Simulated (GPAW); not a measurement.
# HfMoC2 (P4/mmm) in GPAW: a series of runs

The runs below take HfMoC2 through relaxation of cell and atoms, with PBEsol.

Program: GPAW 26.7.0. These are calculated values, not measurements. Logs are shortened: lines on timing, memory, paths and dates and some standing lists are left out, and cuts for length are marked. The log counts tension as positive stress, the text compression.

## (1) The crystal as given

It takes space group P4/mmm (No. 123, tetragonal). The conventional cell has a = 3.191 Å, b = 3.191 Å, c = 4.485 Å, α = 90.00°, β = 90.00°, γ = 90.00°. Hf (site symmetry 4/mmm) has 6 C at 2.24 to 2.26 Å as nearest neighbours. Around Mo (site symmetry 4/mmm) lie 6 C at 2.24 to 2.26 Å. C (site symmetry 4/mmm) has 2 Mo at 2.24 Å and 4 Hf at 2.26 Å as nearest neighbours. C (site symmetry 4/mmm) is surrounded by 2 Hf at 2.24 Å and 4 Mo at 2.26 Å.

The cell comes from a database or a generator and needn't be the stable form of this composition.

## (2) Relaxation of cell and atoms, PBEsol, target pressure 2 GPa, at which the enthalpy is minimised

run.py

```python
from ase import Atoms
from ase.filters import FrechetCellFilter
from ase.io import write
from ase.optimize import BFGS
from ase.units import GPa
from gpaw import GPAW, PW, setup_paths

setup_paths.insert(0, '.')

atoms = Atoms(['Hf', 'Mo', 'C', 'C'],
              cell=[[3.191423, 0.0, 0.0],
                    [0.0, 3.191423, 0.0],
                    [0.0, 0.0, 4.485164]],
              scaled_positions=[[0.0, 0.0, 0.0],
                                [0.5, 0.5, 0.5],
                                [0.5, 0.5, 0.0],
                                [0.0, 0.0, 0.5]],
              pbc=True)

calc = GPAW(mode=PW(800),
            xc='PBEsol',
            kpts={'size': (6, 6, 4), 'gamma': True},
            occupations={'name': 'fermi-dirac', 'width': 0.05},
            nbands=33,
            convergence={'density': 1e-05, 'forces': 0.0001},
            maxiter=150,
            txt='gpaw.txt')
atoms.calc = calc
opt = BFGS(FrechetCellFilter(atoms, scalar_pressure=2 * GPa), trajectory='relax.traj', logfile='-')
done = opt.run(fmax=0.02, steps=60)
calc.write('gs.gpw')
write('result.traj', atoms)
print('Converged:', done)
print('Cell:', atoms.cell.cellpar().round(4))
print('Volume:', round(atoms.get_volume(), 4))
print(atoms.get_scaled_positions().round(5))
```

Potentials or basis: PAW data sets generated in the run's folder for this functional, pw.

Started as:

```bash
$ gpaw-setup -f PBEsol C Hf Mo
$ OMP_NUM_THREADS=1 python run.py
```

gpaw.txt:

```text
__  _  _
 | _ |_)|_||  |
 |__||  | ||/\| - 26.7.0

Input parameters:
  mode=PW(ecut=800.0),
  convergence={'density': 1e-05, 'forces': 0.0001},
  kpts=MonkhorstPack(size=(6, 6, 4), gamma=True),
  maxiter=150,
  nbands=33,
  occupations=Occupations(name='fermi-dirac', width=0.05),
  xc=XC(name='PBEsol')

Diagonalizing LCAO Hamiltonian
Converting LCAO to pw mode
   .-------.
  /|       |
 * |       |
 | |       |
 | |  Mo   |
 C |       |
 | .-------.
 |/   C   /
 Hf------*

Atoms  # Å, Bohr magnetons
|   | symbol |        x |        y |        z |    initial magnetic moments |
|---|--------|----------|----------|----------|-----------------------------|
| 0 |     Hf | 0.000000 | 0.000000 | 0.000000 | ( 0.0000,  0.0000,  0.0000) |
| 1 |     Mo | 1.595711 | 1.595711 | 2.242582 | ( 0.0000,  0.0000,  0.0000) |
| 2 |      C | 1.595711 | 1.595711 | 0.000000 | ( 0.0000,  0.0000,  0.0000) |
| 3 |      C | 0.000000 | 0.000000 | 2.242582 | ( 0.0000,  0.0000,  0.0000) |

Unit cell  # Å
| periodic |        x |        y |        z |  lengths |    angles |
|----------|----------|----------|----------|----------|-----------|
|      yes | 3.191423 | 0.000000 | 0.000000 | 3.191423 | 90.000000 |
|      yes | 0.000000 | 3.191423 | 0.000000 | 3.191423 | 90.000000 |
|      yes | 0.000000 | 0.000000 | 4.485164 | 4.485164 | 90.000000 |

Number of symmetries: 16
Symmetry operations  # r_c * U_cc + t_c -> r_c
|    | kind |            matrix            |
|----|------|------------------------------|
|  0 |  E   |  1, 0, 0,  0, 1, 0,  0, 0, 1 |
|  1 |  σ   |  1, 0, 0,  0, 1, 0,  0, 0,-1 |
|  2 |  σ   |  1, 0, 0,  0,-1, 0,  0, 0, 1 |
|  3 |  C2  |  1, 0, 0,  0,-1, 0,  0, 0,-1 |
|  4 |  σ   |  0, 1, 0,  1, 0, 0,  0, 0, 1 |
|  5 |  C2  |  0, 1, 0,  1, 0, 0,  0, 0,-1 |
|  6 |  C4  |  0, 1, 0, -1, 0, 0,  0, 0, 1 |
|  7 |  S4  |  0, 1, 0, -1, 0, 0,  0, 0,-1 |
|  8 |  C4  |  0,-1, 0,  1, 0, 0,  0, 0, 1 |
[... 225 lines left out ...]
No gap
No difference between direct/indirect transitions

Stress tensor  # eV/Ang^3
|        x |        y |        z |
|----------|----------|----------|
| 0.054604 | 0.000000 | 0.000000 |
| 0.000000 | 0.054604 | 0.000000 |
| 0.000000 | 0.000000 | 0.026520 |

Forces  # eV/Ang
|        x |        y |       z |
|----------|----------|---------|
[... 560 lines left out ...]
Interpolating wave functions to new cell

       C    Mo

       Hf   C

Atoms  # Å, Bohr magnetons
|   | symbol |         x |        y |         z |    initial magnetic moments |
|---|--------|-----------|----------|-----------|-----------------------------|
| 0 |     Hf | -0.000000 | 0.000000 |  0.000000 | ( 0.0000,  0.0000,  0.0000) |
| 1 |     Mo |  1.575037 | 1.575037 |  2.227408 | ( 0.0000,  0.0000,  0.0000) |
| 2 |      C |  1.575037 | 1.575037 | -0.000000 | ( 0.0000,  0.0000,  0.0000) |
| 3 |      C |  0.000000 | 0.000000 |  2.227408 | ( 0.0000,  0.0000,  0.0000) |

Unit cell  # Å
| periodic |         x |        y |         z |  lengths |    angles |
|----------|-----------|----------|-----------|----------|-----------|
|      yes |  3.150074 | 0.000000 | -0.000000 | 3.150074 | 90.000000 |
|      yes | -0.000000 | 3.150074 | -0.000000 | 3.150074 | 90.000000 |
|      yes |  0.000000 | 0.000000 |  4.454817 | 4.454817 | 90.000000 |

Number of symmetries: 16
Symmetry operations  # r_c * U_cc + t_c -> r_c
|    | kind |            matrix            |
|----|------|------------------------------|
|  0 |  E   |  1, 0, 0,  0, 1, 0,  0, 0, 1 |
|  1 |  σ   |  1, 0, 0,  0, 1, 0,  0, 0,-1 |
|  2 |  σ   |  1, 0, 0,  0,-1, 0,  0, 0, 1 |
|  3 |  C2  |  1, 0, 0,  0,-1, 0,  0, 0,-1 |
|  4 |  σ   |  0, 1, 0,  1, 0, 0,  0, 0, 1 |
|  5 |  C2  |  0, 1, 0,  1, 0, 0,  0, 0,-1 |
|  6 |  C4  |  0, 1, 0, -1, 0, 0,  0, 0, 1 |
|  7 |  S4  |  0, 1, 0, -1, 0, 0,  0, 0,-1 |
|  8 |  C4  |  0,-1, 0,  1, 0, 0,  0, 0, 1 |
[... 243 lines left out ...]
       Hf   C

Atoms  # Å, Bohr magnetons
|   | symbol |         x |        y |        z |    initial magnetic moments |
|---|--------|-----------|----------|----------|-----------------------------|
| 0 |     Hf | -0.000000 | 0.000000 | 0.000000 | ( 0.0000,  0.0000,  0.0000) |
| 1 |     Mo |  1.575078 | 1.575078 | 2.229285 | ( 0.0000,  0.0000,  0.0000) |
| 2 |      C |  1.575078 | 1.575078 | 0.000000 | ( 0.0000,  0.0000,  0.0000) |
| 3 |      C |  0.000000 | 0.000000 | 2.229285 | ( 0.0000,  0.0000,  0.0000) |

Unit cell  # Å
| periodic |         x |        y |         z |  lengths |    angles |
|----------|-----------|----------|-----------|----------|-----------|
|      yes |  3.150155 | 0.000000 | -0.000000 | 3.150155 | 90.000000 |
|      yes | -0.000000 | 3.150155 |  0.000000 | 3.150155 | 90.000000 |
|      yes |  0.000000 | 0.000000 |  4.458571 | 4.458571 | 90.000000 |

Number of symmetries: 16
Symmetry operations  # r_c * U_cc + t_c -> r_c
|    | kind |            matrix            |
|----|------|------------------------------|
|  0 |  E   |  1, 0, 0,  0, 1, 0,  0, 0, 1 |
|  1 |  σ   |  1, 0, 0,  0, 1, 0,  0, 0,-1 |
|  2 |  σ   |  1, 0, 0,  0,-1, 0,  0, 0, 1 |
|  3 |  C2  |  1, 0, 0,  0,-1, 0,  0, 0,-1 |
|  4 |  σ   |  0, 1, 0,  1, 0, 0,  0, 0, 1 |
|  5 |  C2  |  0, 1, 0,  1, 0, 0,  0, 0,-1 |
|  6 |  C4  |  0, 1, 0, -1, 0, 0,  0, 0, 1 |
|  7 |  S4  |  0, 1, 0, -1, 0, 0,  0, 0,-1 |
|  8 |  C4  |  0,-1, 0,  1, 0, 0,  0, 0, 1 |
[... 243 lines left out ...]
       Hf   C

Atoms  # Å, Bohr magnetons
|   | symbol |         x |        y |        z |    initial magnetic moments |
|---|--------|-----------|----------|----------|-----------------------------|
| 0 |     Hf | -0.000000 | 0.000000 | 0.000000 | ( 0.0000,  0.0000,  0.0000) |
| 1 |     Mo |  1.574569 | 1.574569 | 2.231157 | ( 0.0000,  0.0000,  0.0000) |
| 2 |      C |  1.574569 | 1.574569 | 0.000000 | ( 0.0000,  0.0000,  0.0000) |
| 3 |      C |  0.000000 | 0.000000 | 2.231157 | ( 0.0000,  0.0000,  0.0000) |

Unit cell  # Å
| periodic |         x |         y |        z |  lengths |    angles |
|----------|-----------|-----------|----------|----------|-----------|
|      yes |  3.149138 | -0.000000 | 0.000000 | 3.149138 | 90.000000 |
|      yes | -0.000000 |  3.149138 | 0.000000 | 3.149138 | 90.000000 |
|      yes |  0.000000 |  0.000000 | 4.462313 | 4.462313 | 90.000000 |

Number of symmetries: 16
Symmetry operations  # r_c * U_cc + t_c -> r_c
|    | kind |            matrix            |
|----|------|------------------------------|
|  0 |  E   |  1, 0, 0,  0, 1, 0,  0, 0, 1 |
|  1 |  σ   |  1, 0, 0,  0, 1, 0,  0, 0,-1 |
|  2 |  σ   |  1, 0, 0,  0,-1, 0,  0, 0, 1 |
|  3 |  C2  |  1, 0, 0,  0,-1, 0,  0, 0,-1 |
|  4 |  σ   |  0, 1, 0,  1, 0, 0,  0, 0, 1 |
|  5 |  C2  |  0, 1, 0,  1, 0, 0,  0, 0,-1 |
|  6 |  C4  |  0, 1, 0, -1, 0, 0,  0, 0, 1 |
|  7 |  S4  |  0, 1, 0, -1, 0, 0,  0, 0,-1 |
|  8 |  C4  |  0,-1, 0,  1, 0, 0,  0, 0, 1 |
[... 231 lines left out ...]
Forces  # eV/Ang
|        x |       y |       z |
|----------|---------|---------|
|  0.00000 | 0.00000 | 0.00000 |  # Hf   0
| -0.00000 | 0.00000 | 0.00000 |  # Mo   1
|  0.00000 | 0.00000 | 0.00000 |  # C    2
|  0.00000 | 0.00000 | 0.00000 |  # C    3

# Writing to gs.gpw (mode='')
```

Run time: 3.3 min. Hardware: 1 thread of Arm Neoverse V2, shared host; peak memory 0.32 GiB.

Results:

```
Free energy                                            : -41.1099 eV
Relaxed volume                                         : 11.06 Å³/atom
Relaxed cell                                           : a = 3.149 Å, b = 3.149 Å, c = 4.462 Å, α = 90.00°, β = 90.00°, γ = 90.00°
Space group after relaxing (to 0.05 Å)                 : P4/mmm (No. 123)
Energy change on relaxing (the enthalpy is what falls) : -6.7 meV/atom
Ionic steps                                            : 6
Pressure after relaxing                                : 1.8 GPa
Band gap on the k mesh                                 : none (metal or under the smearing width)
```

The path:
```tsv
step	energy change (eV)	largest force (eV/Å)	pressure (GPa)	volume (Å³)
1	0.0000	0.0000	-7.25	45.68
2	-0.0131	0.0000	-5.34	45.36
3	-0.0250	0.0000	2.50	44.16
4	-0.0258	0.0000	2.16	44.20
5	-0.0266	0.0000	1.89	44.24
6	-0.0269	0.0000	1.83	44.25
```

Final structure:
```
CELL_PARAMETERS angstrom
3.14914 0.00000 0.00000
0.00000 3.14914 0.00000
0.00000 0.00000 4.46231
ATOMIC_POSITIONS crystal
Hf 0.00000 0.00000 0.00000
Mo 0.50000 0.50000 0.50000
C 0.50000 0.50000 0.00000
C 0.00000 0.00000 0.50000
```

Caveat: the real-space grid changes only in steps as the cell moves. The run has no spin-orbit coupling, so splittings on Hf are missing.

## (3) Relaxation of cell and atoms, PBEsol, target pressure 5 GPa, at which the enthalpy is minimised

run.py, as its differences from that of step 2:

```diff
@@ -28,3 +28,3 @@
 atoms.calc = calc
-opt = BFGS(FrechetCellFilter(atoms, scalar_pressure=2 * GPa), trajectory='relax.traj', logfile='-')
+opt = BFGS(FrechetCellFilter(atoms, scalar_pressure=5 * GPa), trajectory='relax.traj', logfile='-')
 done = opt.run(fmax=0.02, steps=60)
```

Potentials or basis: PAW data sets generated in the run's folder for this functional, pw.

Started as:

```bash
$ gpaw-setup -f PBEsol C Hf Mo
$ OMP_NUM_THREADS=1 python run.py
```

Run time: 3.4 min. Hardware: 1 thread of Arm Neoverse V2, shared host; peak memory 0.33 GiB.

Results (log left out):

| Property | Result |
| --- | --- |
| Free energy | -41.1005 eV |
| Relaxed volume | 10.96 Å³/atom |
| Relaxed cell | a = 3.139 Å, b = 3.139 Å, c = 4.448 Å, α = 90.00°, β = 90.00°, γ = 90.00° |
| Space group after relaxing (to 0.05 Å) | P4/mmm (No. 123) |
| Energy change on relaxing (the enthalpy is what falls) | -4.3 meV/atom |
| Ionic steps | 6 |
| Pressure after relaxing | 4.8 GPa |
| Band gap on the k mesh | none (metal or under the smearing width) |

Stress tensor (GPa, compression positive):
```
4.73 0.00 0.00
0.00 4.73 0.00
0.00 0.00 5.02
```

Step by step:
| step | energy change (eV) | largest force (eV/Å) | pressure (GPa) | volume (Å³) |
| --- | --- | --- | --- | --- |
| 1 | 0.0000 | 0.0000 | -7.25 | 45.68 |
| 2 | -0.0161 | 0.0000 | -4.71 | 45.26 |
| 3 | -0.0130 | 0.0000 | 5.66 | 43.71 |
| 4 | -0.0157 | 0.0000 | 5.11 | 43.79 |
| 5 | -0.0166 | 0.0000 | 4.93 | 43.81 |
| 6 | -0.0174 | 0.0000 | 4.83 | 43.83 |

Final structure:
```
Hf Mo C
1.0
     3.13922    0.00000    0.00000
     0.00000    3.13922    0.00000
     0.00000    0.00000    4.44755
Hf Mo C
1 1 2
Direct
  0.00000 0.00000 0.00000
  0.50000 0.50000 0.50000
  0.50000 0.50000 0.00000
  0.00000 0.00000 0.50000
```

Levels at points of the mesh, in eV from the Fermi level:
| k point | band 13 | band 14 | band 15 | band 16 | band 17 | band 18 | band 19 | band 20 | band 21 | band 22 |
| --- | --- | --- | --- | --- | --- | --- | --- | --- | --- | --- |
| (0.00, 0.00, 0.00) | -1.43 | -1.43 | -1.23 | -1.23 | -0.51 | -0.41 | 0.06 | 0.21 | 0.21 | 0.41 |
| (0.00, 0.00, 0.50) | -3.76 | -2.16 | -2.16 | -1.84 | -1.84 | -1.57 | -0.30 | 2.24 | 2.24 | 4.09 |
| (0.50, 0.00, 0.00) | -5.15 | -4.49 | -3.97 | -3.78 | -0.42 | 1.02 | 2.32 | 3.31 | 3.36 | 4.42 |
| (0.50, 0.00, 0.50) | -5.46 | -5.35 | -4.46 | -4.46 | 1.08 | 1.11 | 1.88 | 4.70 | 5.51 | 5.63 |
| (0.50, 0.50, 0.00) | -3.95 | -3.95 | -1.23 | -1.04 | -0.98 | -0.98 | 1.13 | 1.50 | 2.69 | 4.14 |
| (0.50, 0.50, 0.50) | -4.50 | -4.38 | -4.24 | -4.24 | 1.18 | 1.18 | 1.50 | 3.03 | 3.03 | 3.84 |

Caveat: the real-space grid changes only in steps as the cell moves. Spin-orbit coupling is left out, which matters for the levels of Hf.

## (4) Relaxation of cell and atoms, PBEsol, target pressure 10 GPa, at which the enthalpy is minimised

run.py, as its differences from that of step 3:

```diff
@@ -28,3 +28,3 @@
 atoms.calc = calc
-opt = BFGS(FrechetCellFilter(atoms, scalar_pressure=5 * GPa), trajectory='relax.traj', logfile='-')
+opt = BFGS(FrechetCellFilter(atoms, scalar_pressure=10 * GPa), trajectory='relax.traj', logfile='-')
 done = opt.run(fmax=0.02, steps=60)
```

Started as:

```bash
$ gpaw-setup -f PBEsol C Hf Mo
$ OMP_NUM_THREADS=1 python run.py
```

Run time: 3.4 min. Hardware: 1 thread of Arm Neoverse V2, shared host; peak memory 0.32 GiB.

It converged, with:

```yaml
Free_energy: -41.0685 eV
Relaxed_volume: 10.79 Å³/atom
Relaxed_cell: a = 3.123 Å, b = 3.123 Å, c = 4.425 Å, α = 90.00°, β = 90.00°, γ = 90.00°
Space_group_after_relaxing_to_0.05_Å: P4/mmm (No. 123)
Energy_change_on_relaxing_the_enthalpy_is_what_falls: +3.7 meV/atom
Ionic_steps: 6
Pressure_after_relaxing: 9.9 GPa
Band_gap_on_the_k_mesh: none (metal or under the smearing width)
```

Step by step:
```tsv
step	energy change (eV)	largest force (eV/Å)	pressure (GPa)	volume (Å³)
1	0.0000	0.0000	-7.25	45.68
2	-0.0203	0.0000	-3.64	45.08
3	0.0251	0.0000	11.06	43.01
4	0.0164	0.0000	10.05	43.13
5	0.0156	0.0000	9.97	43.14
6	0.0149	0.0000	9.93	43.15
```

Final structure:
```
Hf Mo C
1.0
     3.12283    0.00000    0.00000
     0.00000    3.12283    0.00000
     0.00000    0.00000    4.42486
Hf Mo C
1 1 2
Direct
  0.00000 0.00000 0.00000
  0.50000 0.50000 0.50000
  0.50000 0.50000 0.00000
  0.00000 0.00000 0.50000
```

Levels at points of the mesh, in eV from the Fermi level:
| k point | band 14 | band 15 | band 16 | band 17 | band 18 | band 19 | band 20 | band 21 |
| --- | --- | --- | --- | --- | --- | --- | --- | --- |
| (0.00, 0.00, 0.00) | -1.46 | -1.24 | -1.24 | -0.54 | -0.42 | 0.05 | 0.21 | 0.21 |
| (0.00, 0.00, 0.50) | -2.18 | -2.18 | -1.87 | -1.87 | -1.62 | -0.30 | 2.29 | 2.29 |
| (0.50, 0.00, 0.00) | -4.54 | -4.02 | -3.84 | -0.42 | 1.06 | 2.37 | 3.39 | 3.41 |
| (0.50, 0.00, 0.50) | -5.44 | -4.54 | -4.53 | 1.12 | 1.15 | 1.93 | 4.78 | 5.60 |
| (0.50, 0.50, 0.00) | -3.96 | -1.24 | -1.03 | -0.97 | -0.97 | 1.17 | 1.55 | 2.76 |
| (0.50, 0.50, 0.50) | -4.44 | -4.27 | -4.27 | 1.22 | 1.22 | 1.55 | 3.06 | 3.06 |

Caveat: the real-space grid changes only in steps as the cell moves. Spin-orbit coupling is left out, which matters for the levels of Hf.

[end of part 1 of 2]
